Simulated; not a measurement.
**AgCNO: checks on the settings of a gradient run**

Aim: follow the field gradients at the nuclei of AgCNO through further changes. The structure is a COD entry. Its positions were relaxed in an earlier run. Planned: a check of symmetry with n_extra_bands with algorithm with beta with ndim.

Program: an electronic-structure code. Level of theory: DFT, PBE, plane-wave PAW, default files, scalar-relativistic, as far as a step names no other. These are calculated values, not measurements.

**1. The starting structure**

It takes space group P2_1/m (No. 11, monoclinic). The conventional cell has a = 3.416 Å, b = 6.372 Å, c = 5.473 Å, α = 90.00°, β = 90.00°, γ = 90.00°. Around Ag (site symmetry -1) lie 2 N at 2.09 Å. C (site symmetry m) has 1 O at 1.19 Å and 1 N at 1.21 Å as nearest neighbours. N (site symmetry m) has 1 C at 1.21 Å as nearest neighbours. O (site symmetry m) has 1 C at 1.19 Å as nearest neighbours.

As a file:

```cif
data_structure
_symmetry_space_group_name_H-M 'P2_1/m'
_symmetry_Int_Tables_number 11
_cell_length_a 3.4160
_cell_length_b 6.3720
_cell_length_c 5.4730
_cell_angle_alpha 90.000
_cell_angle_beta 90.000
_cell_angle_gamma 90.000
_cell_volume 119.13
loop_
_atom_site_label
_atom_site_type_symbol
_atom_site_symmetry_multiplicity
_atom_site_Wyckoff_symbol
_atom_site_fract_x
_atom_site_fract_y
_atom_site_fract_z
_atom_site_occupancy
Ag1 Ag 2 a 0.00000 0.00000 0.00000 1
C1 C 2 e 0.31359 0.75000 0.57395 1
N1 N 2 e 0.16851 0.75000 0.77507 1
O1 O 2 e 0.45792 0.75000 0.37561 1
```

The earlier run gave: gap on the mesh 3.11 eV, largest force 0.001 eV/Å, pressure 2.7 GPa.

Site by site (atoms counted from 1):

| site | atoms | first shell | V_zz (10²¹ V/m²) | η | C_Q (MHz) |
| --- | --- | --- | --- | --- | --- |
| Ag | 1, 2 | 2 N at 2.09 Å, angle 180°; also 4 O at 3.03–3.19 Å | -17.67 | 0.15 | – |
| C | 3, 4 | 1 O at 1.19 Å, 1 N at 1.21 Å, angle 180°; also 2 Ag at 3.02 Å | -2.81 | 0.47 | – |
| N | 5, 6 | 1 C at 1.21 Å, 2 Ag at 2.09 Å | -2.28 | 0.78 | -1.13 (¹⁴N) |
| O | 7, 8 | 1 C at 1.19 Å; also 4 Ag at 3.03–3.19 Å, 1 C at 3.12 Å | 8.27 | 0.35 | -5.12 (¹⁷O) |

V_zz is the principal component of the electric field gradient with the largest magnitude, η = (V_xx − V_yy)/V_zz and C_Q = eQV_zz/h. Quadrupole moments are those of Pyykkö's year-2017 table. A dash under C_Q marks elements without a common quadrupolar isotope.

**2. Trying other settings (crystal.symmetry = detect: false, scf.n_extra_bands = 4, scf.mixing.algorithm = anderson, scf.mixing.beta = 0.5, scf.mixing.ndim = 16)**

File input.yaml:

```yaml
crystal:
  lattice:
    - [3.416, 0.0, 0.0]
    - [0.0, 6.372, 0.0]
    - [0.0, 0.0, 5.473]
  atoms:
    - { symbol: Ag, position: [0.0, 0.0, 0.0] }
    - { symbol: Ag, position: [0.0, 0.5, 0.0] }
    - { symbol: C, position: [0.3135948217, 0.75, 0.5739490087] }
    - { symbol: C, position: [0.6864051783, 0.25, 0.4260509913] }
    - { symbol: "N", position: [0.1685124723, 0.75, 0.7750714153] }
    - { symbol: "N", position: [0.8314875277, 0.25, 0.2249285847] }
    - { symbol: O, position: [0.4579222944, 0.75, 0.3756111906] }
    - { symbol: O, position: [0.5420777056, 0.25, 0.6243888094] }
  symmetry: { detect: false }
kpoints:
  mp_grid: { grid: [6, 3, 4] }
scf:
  occupations: { method: fermi_dirac, width: 0.02 }
  n_extra_bands: 4
  mixing: { algorithm: anderson, beta: 0.5, ndim: 16 }
hamiltonian:
  xc: pbe
  pseudopotentials: { kind: paw }
output:
  forces: true
  stress: true
  populations: true
  efg:
    quadrupole_moments_barn: { "N": 0.02044, O: -0.02558 }
    contact_densities: true
```

Command:

```console
$ dft run input.yaml --threads 4 --pin off --max-ram 8192MiB --backend cpu --events-out ev --progress --plain --runs-dir out
```

What it wrote:

```text
Warning: RAYON_NUM_THREADS=4 ignored (pool sized by the plan → 4); use --threads N
scf.n_extra_bands = 4 over 34 filled bands (N_el = 68.0): the run solves 38 bands
Ag: output.efg is read without spin–orbit coupling, which moves field gradients at and beside such atoms by some per cent and up to a factor of two; PAW files take it under magnetization.noncollinear and magnetization.spin_orbit
Engine: dft, x86_64-unknown-linux-gnu
Pseudopotentials: kind: paw
Pseudopotential: Ag, paw, valence charge 19, recommended cutoff 420 eV (normal), Ag.paw
Pseudopotential: C, paw, valence charge 4, recommended cutoff 420 eV (normal), C.paw
Pseudopotential: N, paw, valence charge 5, recommended cutoff 420 eV (normal), N.paw
Pseudopotential: O, paw, valence charge 6, recommended cutoff 420 eV (normal), O.paw
Functional definition: PBE
  parameter kappa = 0.804
  parameter beta = 0.06672455060314922
  exchange = pbe_x(kappa = kappa, mu = beta*pi^2/3)
  correlation = pbe_c(beta = beta)
Crystal: 8 atoms, lattice volume = 119.129 Å³
Basis set: ecut = 420 eV, 2309 PW (Γ), exchange–correlation on 48×90×80 points (8 copies of the dense FFT grid, shifted against one another)
Bands: 38, of which v1, the nominal top of the filled ones, is band 34 counted from 1 (33 counted from 0)
Symmetry: 1 space group operations
k-points: 38 of 72 (time reversal used)
Non-local potential: Ag, projectors of the file, l = 0: 3, l = 1: 2, l = 2: 2, l = 3: 1
Non-local potential: C, projectors of the file, l = 0: 2, l = 1: 2, l = 2: 1
Non-local potential: N, projectors of the file, l = 0: 2, l = 1: 2, l = 2: 1
Non-local potential: O, projectors of the file, l = 0: 2, l = 1: 2, l = 2: 1
PAW form: soft (Blöchl's): semilocal exchange-correlation on the pseudo side does not see the compensation charge
PAW one-centre angular grid: Ag, 590 points (default); XC on 64 Gauss nodes
PAW one-centre angular grid: C, 110 points (default); XC on 64 Gauss nodes
PAW one-centre angular grid: N, 110 points (default); XC on 64 Gauss nodes
PAW one-centre angular grid: O, 110 points (default); XC on 64 Gauss nodes
Initial density: superposition of atomic densities (neutral atoms: chi_scale 0, normalization atom), corrected by the library's trained network
Initial wavefunctions: pseudopotential atomic-orbital guess
Functional: x = pbe(κ = 0.804, μ = 0.2195149727645171), c = pbe(β = 0.06672455060314922)
SCF iter   1: F=—  HF=-17582.812055 eV  |F-HF|=—  |Δ(HF+E_count)|=         —  Δρ=2.72e-3  dr2=3.41e-3  ethr=1.77e-3  ⟨swp⟩=6.3  Hψ=5916  notcnv=0
preconditioner: auto → Resta (q_TF=auto, 2.485 Å⁻¹)  ε∞=6.0  [insulator: Δε(μ)=3.118 eV  Ē_g=10.938 eV  σ=0.020 eV  W_gap=1.00  n_scr=34 (ndim 16)  ℏωp=24.5 eV  f_vac=0.097  D(μ)=0.00/eV (n_scr^D=0)  ε∞_Penn≈6.0]
SCF iter   2: F=—  HF=-17582.816072 eV  |F-HF|=—  |Δ(HF+E_count)|=   4.02e-3  Δρ=1.37e-3  dr2=9.33e-4  ethr=5.02e-6  ⟨swp⟩=2.0  Hψ=2766  notcnv=0  κ⁻¹=1.0e0(r=1)
SCF iter   3: F=—  HF=-17582.817606 eV  |F-HF|=—  |Δ(HF+E_count)|=   1.53e-3  Δρ=5.51e-4  dr2=1.78e-4  ethr=1.37e-6  ⟨swp⟩=2.0  Hψ=2313  notcnv=0  κ⁻¹=7.7e-2(r=2)
SCF iter   4: F=—  HF=-17582.817857 eV  |F-HF|=—  |Δ(HF+E_count)|=   2.51e-4  Δρ=1.54e-4  dr2=2.70e-5  ethr=2.62e-7  ⟨swp⟩=2.0  Hψ=2192  notcnv=0  κ⁻¹=8.6e-3(r=3)
SCF iter   5: F=—  HF=-17582.817856 eV  |F-HF|=—  |Δ(HF+E_count)|=   1.02e-6  Δρ=8.23e-5  dr2=6.01e-6  ethr=3.97e-8  ⟨swp⟩=2.0  Hψ=2206  notcnv=0  κ⁻¹=3.6e-4(r=4)
SCF iter   6: F=—  HF=-17582.817866 eV  |F-HF|=—  |Δ(HF+E_count)|=   1.01e-5  Δρ=2.53e-5  dr2=4.33e-7  ethr=8.85e-9  ⟨swp⟩=2.0  Hψ=2432  notcnv=0  κ⁻¹=2.3e-5(r=5)
SCF iter   7: F=-17582.817866 eV  HF=-17582.817866 eV  |F-HF|=6.44e-8  |Δ(HF+E_count)|=   4.48e-7  Δρ=1.12e-5  dr2=8.70e-8  ethr=1.47e-10  ⟨swp⟩=6.2  Hψ=6261  notcnv=0
SCF 1 converged in 7 iterations: F = -17582.817866 eV  dr2 = 8.70e-8
SCF converged after 7 iterations
Stability not checked: this state was not tested for a lower state beside it, because the mixer in use, unlike msr1, does not test its closes by its own steps (another_mixer; see scf.mixing.algorithm and scf.lower_state_search)
Free energy (F): -17582.817866 eV
Harris-Foulkes:  -17582.817866 eV  (|F-HF|=6.44e-8)
Internal energy: -17582.817866 eV  (E = F + TS)
E sigma→0 (E₀):  -17582.817866 eV
Fermi energy:    6.945167 eV
--- Per-component energies (eV) ---
  E_band       = -956.580313
  E_kinetic    = 1841.667635
  E_local      = -8502.044100  (includes V_loc(G=0)·N_el)
  E_nonlocal   = 410.187754
  E_hartree    = 3581.728414
  E_xc         = -724.081637
  E_vxc        = -916.488152  (∫ρ·V_xc dr)
  E_paw        = -8578.344819  (= ΣΔE_a)
  E_vpaw       = -953.359834  (= ΣTr[D̂ρ^β])
  E_aug_tail   = 0.005756  (compensation charges beyond the density's cutoff)
  E_ewald      = -5611.936870
  E_smearing   = -0.000000  (= −TS)
  E_closure    = 0.000000  (closes the sum)
  Σ components = -17582.817866   (vs F -17582.817866, Δ=0.00e0)
--- Forces (eV/Å), atoms counted from 1 ---
  atom   1  Ag    -0.00000006     0.00000079    -0.00000001
  atom   2  Ag    -0.00000008    -0.00000083    -0.00000008
  atom   3  C      0.00003326     0.00000007     0.00083040
  atom   4  C     -0.00003359    -0.00000008    -0.00082985
  atom   5  N      0.00043505     0.00000033    -0.00111915
  atom   6  N     -0.00043368    -0.00000029     0.00111613
  atom   7  O     -0.00057163    -0.00000001     0.00088050
  atom   8  O      0.00057272     0.00000016    -0.00088306
  max |Σ_I F_I| component: 5.11e-6 eV/Å
--- Stress (GPa, compression-positive) ---
        2.180603       0.000000      -0.087445
        0.000000       2.565475      -0.000000
       -0.087435      -0.000000       3.321705
  P = ⅓ Tr σ = 2.6893 GPa (26.893 kbar)
--- PAW observables at the nuclei: V_zz in 10²¹ V/m², potentials from the cell's mean, atoms counted from 1 ---
  atom   1  Ag V_zz =   -17.674667   η = 0.1480   by run symmetry: not_imposed
            electrostatic potential = -7472.185040 V   contact ρ = 948384.161232 e/Å³
  atom   2  Ag V_zz =   -17.674666   η = 0.1480   by run symmetry: not_imposed
            electrostatic potential = -7472.185044 V   contact ρ = 948384.161231 e/Å³
  atom   3  C  V_zz =    -2.809060   η = 0.4714   by run symmetry: not_imposed
            electrostatic potential = -410.919646 V   contact ρ = 869.140038 e/Å³
  atom   4  C  V_zz =    -2.809064   η = 0.4714   by run symmetry: not_imposed
            electrostatic potential = -410.919630 V   contact ρ = 869.140034 e/Å³
  atom   5  N  V_zz =    -2.283618   η = 0.7823   by run symmetry: not_imposed   C_q = -1.1286 MHz
            electrostatic potential = -511.720222 V   contact ρ = 1413.226665 e/Å³
  atom   6  N  V_zz =    -2.283620   η = 0.7823   by run symmetry: not_imposed   C_q = -1.1286 MHz
            electrostatic potential = -511.720230 V   contact ρ = 1413.226666 e/Å³
  atom   7  O  V_zz =    +8.274520   η = 0.3540   by run symmetry: not_imposed   C_q = -5.1180 MHz
            electrostatic potential = -619.372023 V   contact ρ = 2158.823444 e/Å³
  atom   8  O  V_zz =    +8.274525   η = 0.3540   by run symmetry: not_imposed   C_q = -5.1180 MHz
            electrostatic potential = -619.372044 V   contact ρ = 2158.823447 e/Å³
--- Band table (eV; the first three rows and the last of 38) ---
  k-point 0: bands = ["-84.6334", "-84.6320", "-48.2534", "-48.2313", "-48.1198", "-48.1130", "-48.0824", "-48.0772", "-16.6463", "-16.5466", "-12.1201", "-12.0193", "-2.8057", "-2.0644", "-1.4604", "-1.3541", "-0.3261", "0.0945", "0.2887", "0.4171", "1.3145", "1.9662", "2.4440", "2.7044", "2.7685", "2.8128", "3.2273", "3.2560", "3.3398", "3.4423", "3.6295", "3.9213", "4.7234", "5.2851", "8.4902", "8.8579", "10.2707", "11.0254"]
  k-point 1: bands = ["-84.6334", "-84.6320", "-48.2534", "-48.2313", "-48.1198", "-48.1130", "-48.0825", "-48.0772", "-16.6438", "-16.5462", "-12.1368", "-12.0147", "-2.6715", "-2.0258", "-1.4378", "-1.3096", "-0.4857", "-0.2056", "0.2882", "0.3827", "1.4576", "2.0799", "2.4499", "2.6215", "2.7683", "2.8927", "3.1375", "3.2567", "3.3781", "3.5392", "3.6979", "4.0546", "4.6228", "4.9390", "8.7219", "9.3223", "10.3276", "11.0147"]
  k-point 2: bands = ["-84.6334", "-84.6320", "-48.2534", "-48.2313", "-48.1198", "-48.1130", "-48.0825", "-48.0772", "-16.6413", "-16.5457", "-12.1520", "-12.0113", "-2.5242", "-1.8121", "-1.7375", "-1.0586", "-0.6052", "-0.5563", "0.2525", "0.3918", "1.4519", "2.1211", "2.4810", "2.6662", "2.7710", "3.1828", "3.1882", "3.2565", "3.4260", "3.4519", "3.7858", "3.9453", "4.5315", "4.6380", "9.2837", "9.8186", "10.0363", "10.6658"]
  k-point 37: bands = ["-84.6327", "-84.6320", "-48.2475", "-48.2366", "-48.1250", "-48.1218", "-48.0830", "-48.0800", "-16.5339", "-16.4949", "-12.0094", "-11.9522", "-2.4845", "-2.1313", "-1.4087", "-1.1285", "-0.9655", "-0.7901", "-0.4410", "-0.1557", "1.7629", "1.9299", "2.2821", "2.3480", "2.9330", "3.0703", "3.2187", "3.3047", "3.5110", "3.5718", "3.9297", "4.4124", "4.9701", "5.1298", "9.6181", "9.8382", "10.6264", "11.0479"]
--- Löwdin populations: 8 sites ---
  site symbol       q [e]
     0     Ag     18.3707
     1     Ag     18.3707
     2      C      3.4901
     3      C      3.4901
     4      N      5.5717
     5      N      5.5717
     6      O      6.3611
     7      O      6.3611
  spilling = 0.006071 (of n_electrons = 68.000000)
```

Wall time 3.8 s (4 threads of an x86-64 CPU, shared host); peak memory 0.55 GiB.

At the end: gap on the mesh 3.11 eV, largest force 0.001 eV/Å, pressure 2.7 GPa.

Against step 1 (V_zz in 10²¹ V/m²):

```csv
site,atoms,"V_zz, PBE relaxed","V_zz, new settings","η, PBE relaxed","η, new settings"
Ag,"1, 2",-17.67,-17.67,0.15,0.15
C,"3, 4",-2.81,-2.81,0.47,0.47
N,"5, 6",-2.28,-2.28,0.78,0.78
O,"7, 8",8.27,8.27,0.35,0.35
```

The sizes of the gradients above 0.15 moved by less than 0.1 % at any site. The free energy stayed within 0.1 meV/atom.

**3. Summary of results**

```
                                                                                                                                                     quantity                                                                value
                                                                                                                                               state (step 1)  gap on the mesh 3.11 eV, largest force 0.001 eV/Å, pressure 2.7 GPa
                                                                                                                             V_zz by site, step 1 (10²¹ V/m²)                                  Ag -17.67, C -2.81, N -2.28, O 8.27
                                                                                                                                  largest C_Q in size, step 1                                                   5.12 MHz, ¹⁷O at O
step 2 (crystal.symmetry = detect: false, scf.n_extra_bands = 4, scf.mixing.algorithm = anderson, scf.mixing.beta = 0.5, scf.mixing.ndim = 16) against step 1                                          less than 0.1 % at any site
```

The largest gradient sits at Ag (2 N at 2.09 Å, angle 180°; also 4 O at 3.03–3.19 Å). Spin–orbit coupling is left out, which can move gradients at and beside Ag by some per cent, at a few sites by more.
